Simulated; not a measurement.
CoIr under changes of volume

One of the cells (12.708 Å³/atom); the others are scaled copies at fixed shape and fractional positions:

```
Ir Co
1.0
     2.67464    0.00000    0.00000
    -1.33732    2.31631    0.00000
     0.00000    0.00000    4.10252
Ir Co
1 1
Direct
  0.66667 0.33333 0.50000
  0.00000 0.00000 0.00000
```

The cell comes from a database or a generator and needn't be the stable form of this composition.

* Program: an electronic-structure code
* Functional: PBE
* Potentials or basis: built-in PAW
* Cutoff: 420 eV (not typed: the program's choice for these potentials)
* k mesh: 11 × 11 × 7
* Occupations: fermi-dirac, width 0.05 eV
* Spin: collinear spin, ferromagnetic start
* Starting moments: [0.6, 2.0] μB

```csv
volume (Å³/atom),energy over the lowest point (meV/atom),pressure (GPa),moment (μB per cell)
11.946,?,?,?
12.200,40.53,17.2,1.49
12.454,18.49,11.2,1.68
12.708,5.06,5.7,1.84
12.962,0.00,0.6,1.96
13.216,2.66,-4.0,2.06
13.471,12.14,-8.1,2.15
```

Question: What does the run at 11.946 Å³/atom give?

Answer: Energy over the lowest point 72.85 meV/atom; pressure 24.4 GPa; moment 1.33 μB per cell.

Worked out: A Birch-Murnaghan fit of order 3 (a polynomial in V^(-2/3)) to the other rows has its minimum at 13.00 Å³/atom with B0 = V·E''(V) = 242 GPa and B' = 3.0 at fixed shape and positions, which overstates the stiffness. It gives 72.29 meV/atom at 11.946 Å³/atom, against the run's 72.85, and -dE/dV = 23.2 GPa, against 24.4. 

Energies are extrapolated to zero smearing.

Time and hardware: 7 timed runs behind this (PBE single point; inputs of 2 atoms) took 6.1 to 7.8 s of wall time each (median 7.4 s), on 2 threads of Arm Neoverse V1. Launch command: `dft run input.yaml --threads 2 --pin off --max-ram 5120MiB --backend cpu --events-out ev --progress --plain --runs-dir out`. The hosts were shared, so the times are rough. The program was a development build.
